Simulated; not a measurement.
# SiGeHS (quartet): correlated methods under varied settings

Aim: run SiGeHS (quartet) at one geometry under a spread of methods and options, and see what each costs and gives.

Program: an electronic-structure code, Gaussian basis. Level of theory: the settings change from run to run. These are calculated values, not measurements.

16 further runs of the same task are left out: 7 that didn't finish, 9 set aside as unsound or not needed. Runs told in other sessions of the task aren't counted.

## (1) What is computed

The geometry is a PBE0/def2-TZVP stationary point (not a proven minimum) of the parent state, kept for this charge and spin. No spin-orbit coupling is included. The filled d shell of Ge may be among the frozen orbitals whatever the setting's name suggests.

4 atoms, charge 0, spin multiplicity 4.

Atoms are counted from 1 here; the program's logs count them from 0.

Bond lengths: Ge1–S2 2.341 Å, Ge1–Si3 2.294 Å, Ge1–H4 1.540 Å, S2–Si3 2.134 Å. Angles: S2–Ge1–Si3 54.8°, S2–Ge1–H4 100.3°, Si3–Ge1–H4 155.1°, Ge1–S2–Si3 61.5°, Ge1–Si3–S2 63.7°.

## (2) HF (UHF)/STO-3G

Input file in.yaml:

```yaml
crystal:
  periodic: [false, false, false]
  atoms:
    - {symbol: Ge, position_ang: [0.000000, -0.017806, 0.919530]}
    - {symbol: S, position_ang: [0.000000, 0.996085, -1.190929]}
    - {symbol: Si, position_ang: [0.000000, -1.135267, -1.084049]}
    - {symbol: H, position_ang: [0.000000, 1.228792, 1.824031]}
basis:
  gaussian: {orbitals: STO-3G}
magnetization: {spin_polarized: true, initial_magnetization: 3}
hamiltonian: {xc: hf}
output: {orbitals: {seedname: orbitals}}
```

Started as:

```console
> dft run in.yaml --threads 1 --pin off --events-out ev --progress --plain --max-ram 2393MiB
```

What it wrote:

```text
Functional definition: HF
  name "HF"
  cite "Fock, Z. Phys. 61, 126 (1930) doi:10.1007/BF01340294"
  parent pbe
  exchange = exact_x
  correlation = 0
383 factors; integrals over basis functions are off by at most 1.8e-5 eV
mean field evaluation 1: about -74310.1346 eV, gradient 1.1e1 eV
mean field evaluation 2: about -74310.1682 eV, gradient 1.1e1 eV
mean field evaluation 4: about -74311.7662 eV, gradient 2.3e0 eV
mean field evaluation 8: about -74312.1694 eV, gradient 3.4e-1 eV
mean field evaluation 16: about -74312.2356 eV, gradient 5.1e-1 eV
mean field evaluation 32: about -74313.1014 eV, gradient 3.8e-1 eV
mean field evaluation 64: about -74312.9586 eV, gradient 4.9e-1 eV
mean field evaluation 96: about -74309.4446 eV, gradient 4.3e0 eV
mean field evaluation 128: about -74311.9841 eV, gradient 1.0e0 eV
mean field evaluation 160: about -74312.1885 eV, gradient 9.6e-5 eV
mean field -74313.13926969 eV, -2730.9574969062 hartree, gradient 1.8e-5 eV, S^2 3.831375; 6 other end points of the search recorded, 0 dependent functions left out
reference -74313.13926969 eV, -2730.9574969062 hartree; 33, 30 occupied and 4, 7 virtual orbitals, 383 factors
Total energy: -74313.13926969 eV, -2730.9574969062 hartree
```

Run time: 0.93 s. Hardware: 1 thread of AMD EPYC 9B45, shared host.

From the report: ⟨S²⟩ of the determinant 3.831 (pure quartet: 3.75).

## (3) CASCI(3,4)/STO-3G

in.yaml: that of step 2 with these lines changed.

```diff
@@ -9,4 +9,4 @@
   gaussian: {orbitals: STO-3G}
-magnetization: {spin_polarized: true, initial_magnetization: 3}
-hamiltonian: {xc: hf}
-output: {orbitals: {seedname: orbitals}}
+magnetization: {spin_polarized: false, initial_magnetization: 3}
+correlation: {active_space: {window: {electrons: 3, orbitals: 4}, fixed_orbitals: true}}
+scf: {lower_state_search: full}
```

The command is unchanged.

What it wrote, shortened:

```text
Functional definition: HF
  name "HF"
  cite "Fock, Z. Phys. 61, 126 (1930) doi:10.1007/BF01340294"
  parent pbe
[...]
383 factors; integrals over basis functions are off by at most 1.8e-5 eV
[...]
mean field -74312.88201706 eV, -2730.9480430465 hartree, gradient 3.5e-6 eV, S^2 3.750000; 24 other end points of the search recorded, 0 dependent functions left out
reference -74312.88201706 eV, -2730.9480430465 hartree; 33, 30 occupied and 4, 7 virtual orbitals, 383 factors
state -74312.88201706 eV, -2730.9480430465 hartree
Total energy: -74312.88201706 eV, -2730.9480430465 hartree
```

Wall time 2.4 s (1 thread of AMD EPYC 9B45, shared host).

From the report: 2 determinants; active occupations 1.00, 1.00, 1.00, 0.00. With so small a space the active step adds no correlation: the energy is the mean field's.

## (4) MRCISD+Q(relaxed)(7,8)/STO-3G

in.yaml: that of step 3 with these lines changed.

```diff
@@ -10,3 +10,2 @@
 magnetization: {spin_polarized: false, initial_magnetization: 3}
-correlation: {active_space: {window: {electrons: 3, orbitals: 4}, fixed_orbitals: true}}
-scf: {lower_state_search: full}
+correlation: {method: fic_mrcisd_q_relaxed, electrons: outside_noble_gas, active_space: {window: {electrons: 7, orbitals: 8}, states: [{multiplicity: 4, weights: [1, 1]}, {multiplicity: 6, weights: [1]}]}}
```

The command is unchanged.

What it wrote:

```text
Functional definition: HF
  name "HF"
  cite "Fock, Z. Phys. 61, 126 (1930) doi:10.1007/BF01340294"
  parent pbe
  exchange = exact_x
  correlation = 0
580 factors; integrals over basis functions are off by at most 3.5e-8 eV
mean field evaluation 1: about -74309.9236 eV, gradient 1.4e1 eV
mean field evaluation 2: about -74309.9579 eV, gradient 1.4e1 eV
mean field evaluation 4: about -74311.8157 eV, gradient 1.9e0 eV
mean field evaluation 8: about -74312.0586 eV, gradient 2.0e-1 eV
mean field evaluation 16: about -74312.3451 eV, gradient 1.3e0 eV
mean field evaluation 32: about -74312.7956 eV, gradient 1.3e-5 eV
mean field evaluation 64: about -74312.0631 eV, gradient 1.3e-2 eV
mean field evaluation 96: about -74312.5351 eV, gradient 3.9e0 eV
mean field evaluation 128: about -74312.7749 eV, gradient 1.7e0 eV
mean field evaluation 160: about -74312.0642 eV, gradient 1.1e-2 eV
mean field evaluation 192: about -74312.0631 eV, gradient 5.2e-2 eV
mean field -74312.88221972 eV, -2730.9480504939 hartree, gradient 3.7e-6 eV, S^2 3.750000; 19 other end points of the search recorded, 0 dependent functions left out
reference -74312.88221972 eV, -2730.9480504939 hartree; 33, 30 occupied and 4, 7 virtual orbitals, 580 factors
state -74313.70314560 eV, -2730.9782189637 hartree
state -74313.62555505 eV, -2730.9753675634 hartree
contracted CI cycle   1: correlation 0.00000000 eV, 0.0000000000 hartree, residual 6.55e0 eV
contracted CI cycle   2: correlation -1.26106041 eV, -0.0463431151 hartree, residual 1.81e0 eV
contracted CI cycle   3: correlation -1.36341704 eV, -0.0501046519 hartree, residual 6.80e-1 eV
contracted CI cycle   4: correlation -1.37918160 eV, -0.0506839889 hartree, residual 3.29e-1 eV
contracted CI cycle   5: correlation -1.38477123 eV, -0.0508894040 hartree, residual 2.85e-1 eV
contracted CI cycle   6: correlation -1.38934761 eV, -0.0510575830 hartree, residual 2.58e-1 eV
contracted CI cycle   7: correlation -1.39355361 eV, -0.0512121504 hartree, residual 2.23e-1 eV
contracted CI cycle   8: correlation -1.39570267 eV, -0.0512911271 hartree, residual 1.28e-1 eV
contracted CI cycle   9: correlation -1.39628074 eV, -0.0513123709 hartree, residual 7.01e-2 eV
contracted CI cycle  10: correlation -1.39644670 eV, -0.0513184696 hartree, residual 3.45e-2 eV
contracted CI cycle  11: correlation -1.39648779 eV, -0.0513199798 hartree, residual 1.82e-2 eV
contracted CI cycle  12: correlation -1.39649864 eV, -0.0513203784 hartree, residual 9.50e-3 eV
contracted CI cycle  13: correlation -1.39650187 eV, -0.0513204971 hartree, residual 4.54e-3 eV
contracted CI cycle  14: correlation -1.39650258 eV, -0.0513205234 hartree, residual 2.19e-3 eV
contracted CI cycle  15: correlation -1.39650277 eV, -0.0513205303 hartree, residual 1.12e-3 eV
state -74313.70314560 eV, -2730.9782189637 hartree; corrected -74315.17481340 eV, -2731.0323017578 hartree
contracted CI cycle   1: correlation -0.00000000 eV, -0.0000000000 hartree, residual 7.82e0 eV
contracted CI cycle   2: correlation -1.99180147 eV, -0.0731973540 hartree, residual 2.18e0 eV
contracted CI cycle   3: correlation -2.15657394 eV, -0.0792526304 hartree, residual 8.63e-1 eV
contracted CI cycle   4: correlation -2.18615622 eV, -0.0803397593 hartree, residual 4.51e-1 eV
contracted CI cycle   5: correlation -2.19607157 eV, -0.0807041416 hartree, residual 2.55e-1 eV
contracted CI cycle   6: correlation -2.19941786 eV, -0.0808271155 hartree, residual 1.59e-1 eV
contracted CI cycle   7: correlation -2.20042380 eV, -0.0808640830 hartree, residual 8.97e-2 eV
contracted CI cycle   8: correlation -2.20072078 eV, -0.0808749971 hartree, residual 4.51e-2 eV
contracted CI cycle   9: correlation -2.20079445 eV, -0.0808777042 hartree, residual 1.78e-2 eV
contracted CI cycle  10: correlation -2.20080465 eV, -0.0808780792 hartree, residual 7.52e-3 eV
contracted CI cycle  11: correlation -2.20080639 eV, -0.0808781432 hartree, residual 3.22e-3 eV
contracted CI cycle  12: correlation -2.20080675 eV, -0.0808781564 hartree, residual 1.34e-3 eV
state -74313.62555505 eV, -2730.9753675634 hartree; corrected -74316.06772333 eV, -2731.0651155926 hartree
state -74310.19854452 eV, -2730.8494272494 hartree
contracted CI cycle   1: correlation 0.00000000 eV, 0.0000000000 hartree, residual 6.60e0 eV
contracted CI cycle   2: correlation -1.37474969 eV, -0.0505211194 hartree, residual 1.90e0 eV
contracted CI cycle   3: correlation -1.48036506 eV, -0.0544024125 hartree, residual 7.70e-1 eV
contracted CI cycle   4: correlation -1.50010217 eV, -0.0551277380 hartree, residual 3.10e-1 eV
contracted CI cycle   5: correlation -1.50326790 eV, -0.0552440765 hartree, residual 1.43e-1 eV
contracted CI cycle   6: correlation -1.50405996 eV, -0.0552731839 hartree, residual 7.21e-2 eV
contracted CI cycle   7: correlation -1.50424683 eV, -0.0552800513 hartree, residual 2.83e-2 eV
contracted CI cycle   8: correlation -1.50427540 eV, -0.0552811011 hartree, residual 1.13e-2 eV
contracted CI cycle   9: correlation -1.50427982 eV, -0.0552812637 hartree, residual 4.44e-3 eV
contracted CI cycle  10: correlation -1.50428050 eV, -0.0552812887 hartree, residual 1.59e-3 eV
state -74310.19854452 eV, -2730.8494272494 hartree; corrected -74311.79784444 eV, -2730.9082004373 hartree
Total energy: -74314.34679372 eV, -2731.0018725959 hartree
```

It took 8.5 s on 1 thread of AMD EPYC 9B45, shared host.

From the report: 790 determinants; active occupations (of the averaged states) 1.93, 1.34, 1.30, 1.01, 0.98, 0.39, 0.04, 0.01.

## (5) CCSD on ROHF/STO-3G

in.yaml: that of step 4 with these lines changed.

```diff
@@ -10,2 +10,2 @@
 magnetization: {spin_polarized: false, initial_magnetization: 3}
-correlation: {method: fic_mrcisd_q_relaxed, electrons: outside_noble_gas, active_space: {window: {electrons: 7, orbitals: 8}, states: [{multiplicity: 4, weights: [1, 1]}, {multiplicity: 6, weights: [1]}]}}
+correlation: {method: ccsd, electrons: outside_noble_gas}
```

Launched as before.

What it wrote, shortened:

```text
Functional definition: HF
  name "HF"
  cite "Fock, Z. Phys. 61, 126 (1930) doi:10.1007/BF01340294"
  parent pbe
[...]
383 factors; integrals over basis functions are off by at most 1.8e-5 eV
[...]
mean field -74312.88201706 eV, -2730.9480430465 hartree, gradient 3.5e-6 eV, S^2 3.750000; 22 other end points of the search recorded, 0 dependent functions left out
[...]
determinant -74312.88201706 eV, -2730.9480430465 hartree, with singles and doubles -74315.82774865 eV, -2731.0562966855 hartree
determinant -74312.79707696 eV, -2730.9449215552 hartree, with singles and doubles -74315.02680730 eV, -2731.0268626339 hartree
determinant -74312.79537281 eV, -2730.9448589288 hartree, with singles and doubles -74314.99749084 eV, -2731.0257852737 hartree
determinant -74312.76613898 eV, -2730.9437846053 hartree, with singles and doubles -74315.73875071 eV, -2731.0530260715 hartree
[...]
determinant -74310.37456571 eV, -2730.8558959089 hartree, with singles and doubles -74313.29979490 eV, -2730.9633960989 hartree
determinant -74309.38387297 eV, -2730.8194886221 hartree, with singles and doubles -74312.56655846 eV, -2730.9364501565 hartree
determinant -74312.88201706 eV, -2730.9480430465 hartree, with singles and doubles -74315.83816906 eV, -2731.0566796287 hartree
determinant -74312.76613898 eV, -2730.9437846053 hartree, with singles and doubles -74315.82182583 eV, -2731.0560790260 hartree
24 core orbitals not correlated, not the lowest: weight in the atoms' cores, before any rotation towards them, 0.710 or more for the frozen orbitals, at most 0.257 for the correlated occupied ones
reference -74312.88201706 eV, -2730.9480430465 hartree; 9, 6 occupied and 4, 7 virtual orbitals, 383 factors
second order -2.08517703 eV of doubles, -0.09442575 eV of singles
cycle   1  -2.95615502 eV  change   -3.0e-6 eV  update   3.7e-6
Total energy: -74315.83817208 eV, -2731.0566797396 hartree
```

Run time: 6 s. Hardware: 1 thread of AMD EPYC 9B45, shared host.

From the report: correlation -2.9562 eV; T1 0.054; largest double amplitude 0.06.

(Part 1 of 2 ends here.)
